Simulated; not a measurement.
# K2Si4O9: field gradients under deformation

Method: DFT, PBE, plane-wave PAW, default files, scalar-relativistic, as far as a step names no other.

### 1 The starting structure

Symmetry: P-1, No. 2, triclinic system. The conventional cell has a = 4.939 Å, b = 8.346 Å, c = 12.124 Å, α = 71.14°, β = 89.68°, γ = 89.08°. K (site symmetry 1) is surrounded by 5 O at 2.65 to 2.93 Å. Around K (site symmetry 1) lie 5 O at 2.66 to 2.91 Å. Si (site symmetry 1) is surrounded by 4 O at 1.57 to 1.67 Å. Si (site symmetry 1) has 4 O at 1.62 to 1.63 Å as nearest neighbours. Around Si (site symmetry 1) lie 4 O at 1.63 Å. Around O (site symmetry 1) lie 2 Si at 1.63 Å. Around O (site symmetry 1) lie 2 Si at 1.63 to 1.67 Å.

Coordinates:

```cif
data_structure
_symmetry_space_group_name_H-M 'P-1'
_symmetry_Int_Tables_number 2
_cell_length_a 4.9389
_cell_length_b 8.3464
_cell_length_c 12.1241
_cell_angle_alpha 71.141
_cell_angle_beta 89.681
_cell_angle_gamma 89.076
_cell_volume 472.89
loop_
_atom_site_label
_atom_site_type_symbol
_atom_site_symmetry_multiplicity
_atom_site_Wyckoff_symbol
_atom_site_fract_x
_atom_site_fract_y
_atom_site_fract_z
_atom_site_occupancy
K1 K 2 i 0.74442 0.58662 0.34858 1
K2 K 2 i 0.23438 0.93651 0.14037 1
Si1 Si 2 i 0.71244 0.18317 0.55401 1
Si2 Si 2 i 0.20172 0.44176 0.14555 1
Si3 Si 2 i 0.20673 0.19835 0.39852 1
Si4 Si 2 i 0.70277 0.67140 0.06297 1
O1 O 2 i 0.71300 0.64755 0.71826 1
O2 O 2 i 0.89282 0.22645 0.43163 1
O3 O 2 i 0.38510 0.60804 0.08975 1
O4 O 2 i 0.39442 0.20680 0.50628 1
O5 O 2 i 0.75865 0.69687 0.92271 1
O6 O 2 i 0.88539 0.50313 0.14065 1
O7 O 2 i 0.24295 0.02051 0.37143 1
O8 O 2 i 0.76641 0.30014 0.63018 1
O9 O 2 i 0.25025 0.16318 0.90486 1
```

The earlier run gave: gap on the mesh 4.60 eV, largest force 0.022 eV/Å, pressure 1.4 GPa.

The printed gradients, by site: the first 14 of 15.

| site | atoms | first shell | V_zz (10²¹ V/m²) | η | C_Q (MHz) |
| --- | --- | --- | --- | --- | --- |
| K1 | 1, 2 | 2 O at 2.65–2.72 Å; also 5 O at 2.90–3.28 Å | -2.46 | 0.69 | -3.59 (³⁹K) |
| K3 | 3, 4 | 7 O at 2.66–3.10 Å | 1.65 | 0.20 | 2.41 (³⁹K) |
| Si5 | 5, 8 | 4 O at 1.57–1.67 Å | -4.98 | 0.07 | – |
| Si6 | 6, 10 | 4 O at 1.62–1.63 Å | -0.48 | 0.73 | – |
| Si7 | 7, 9 | 4 O at 1.63 Å | -0.40 | 0.43 | – |
| Si11 | 11, 12 | 4 O at 1.57–1.67 Å | -5.00 | 0.10 | – |
| O13 | 13, 16 | 2 Si at 1.63 Å, angle 142°; also 1 K at 3.28 Å | 9.17 | 0.33 | -5.67 (¹⁷O) |
| O14 | 14, 18 | 2 Si at 1.63–1.67 Å, angle 136°; also 1 K at 2.93 Å | 8.54 | 0.33 | -5.28 (¹⁷O) |
| O15 | 15, 21 | 2 Si at 1.62–1.66 Å, angle 143°; also 1 K at 3.08 Å | 8.92 | 0.19 | -5.52 (¹⁷O) |
| O17 | 17, 19 | 2 Si at 1.63–1.66 Å, angle 142°; also 1 K at 2.91 Å | 8.81 | 0.20 | -5.45 (¹⁷O) |
| O20 | 20, 22 | 2 Si at 1.63–1.67 Å, angle 131°; also 1 K at 2.91 Å | 8.34 | 0.44 | -5.16 (¹⁷O) |
| O23 | 23, 25 | 2 Si at 1.63–1.67 Å, angle 136°; also 1 K at 2.90 Å | 8.68 | 0.30 | -5.37 (¹⁷O) |
| O24 | 24, 27 | 2 Si at 1.63–1.66 Å, angle 138°; also 1 K at 3.10 Å | 8.62 | 0.32 | -5.33 (¹⁷O) |
| O26 | 26, 28 | 1 Si at 1.57 Å; also 3 K at 2.65–2.84 Å | 4.01 | 0.18 | -2.48 (¹⁷O) |

V_zz is the principal component of the electric field gradient with the largest magnitude, η = (V_xx − V_yy)/V_zz and C_Q = eQV_zz/h. Q values from Pyykkö, Mol. Phys. 116, 1328 (2018). A dash under C_Q marks elements without a common quadrupolar isotope.

### 2 A check on settings: scf.occupations.method = methfessel_paxton, scf.occupations.width = 0.01, hamiltonian.xc = pbesol

File input.yaml:

```yaml
crystal:
  lattice:
    - [4.9389048056, 0.0, 0.0]
    - [0.1345491764, 8.3453360826, 0.0]
    - [0.0675217786, 3.9185192812, 11.4732111576]
  atoms:
    - { symbol: K, position: [0.7444155114, 0.5866168412, 0.3485824309] }
    - { symbol: K, position: [0.2555844886, 0.4133831588, 0.6514175691] }
    - { symbol: K, position: [0.2343763591, 0.9365061225, 0.1403666954] }
    - { symbol: K, position: [0.7656236409, 0.0634938775, 0.8596333046] }
    - { symbol: Si, position: [0.7124446848, 0.1831658061, 0.5540083605] }
    - { symbol: Si, position: [0.2017176112, 0.4417588226, 0.1455492393] }
    - { symbol: Si, position: [0.206731816, 0.1983533371, 0.3985220862] }
    - { symbol: Si, position: [0.2875553152, 0.8168341939, 0.4459916395] }
    - { symbol: Si, position: [0.793268184, 0.8016466629, 0.6014779138] }
    - { symbol: Si, position: [0.7982823888, 0.5582411774, 0.8544507607] }
    - { symbol: Si, position: [0.7027669796, 0.6713959357, 0.0629711312] }
    - { symbol: Si, position: [0.2972330204, 0.3286040643, 0.9370288688] }
    - { symbol: O, position: [0.7130019488, 0.647553027, 0.7182553958] }
    - { symbol: O, position: [0.8928212586, 0.2264534962, 0.4316327977] }
    - { symbol: O, position: [0.3850975992, 0.6080414379, 0.08974933] }
    - { symbol: O, position: [0.2869980512, 0.352446973, 0.2817446042] }
    - { symbol: O, position: [0.3944185353, 0.2068029298, 0.5062806625] }
    - { symbol: O, position: [0.1071787414, 0.7735465038, 0.5683672023] }
    - { symbol: O, position: [0.6055814647, 0.7931970702, 0.4937193375] }
    - { symbol: O, position: [0.7586526111, 0.696873647, 0.9227116594] }
    - { symbol: O, position: [0.6149024008, 0.3919585621, 0.91025067] }
    - { symbol: O, position: [0.2413473889, 0.303126353, 0.0772883406] }
    - { symbol: O, position: [0.8853858668, 0.5031292136, 0.1406533484] }
    - { symbol: O, position: [0.2429507605, 0.0205134119, 0.3714309544] }
    - { symbol: O, position: [0.1146141332, 0.4968707864, 0.8593466516] }
    - { symbol: O, position: [0.7664071435, 0.3001366459, 0.6301783528] }
    - { symbol: O, position: [0.7570492395, 0.9794865881, 0.6285690456] }
    - { symbol: O, position: [0.2335928565, 0.6998633541, 0.3698216472] }
    - { symbol: O, position: [0.2502465839, 0.1631812531, 0.9048648418] }
    - { symbol: O, position: [0.7497534161, 0.8368187469, 0.0951351582] }
kpoints:
  mp_grid: { grid: [4, 3, 2] }
scf:
  occupations: { method: methfessel_paxton, width: 0.01 }
hamiltonian:
  xc: pbesol
  pseudopotentials: { kind: paw }
output:
  forces: true
  stress: true
  populations: true
  efg:
    quadrupole_moments_barn: { K: 0.0603, O: -0.02558 }
    contact_densities: true
```

Launch:

```console
dft run input.yaml --threads 1 --pin off --max-ram 3072MiB --backend cpu --events-out ev --progress --plain --runs-dir out
```

**Question.** How long does this run take on 1 thread of an x86-64 CPU, shared host, and how much memory does it need?

About 69 s, with a peak of 1.1 GiB.
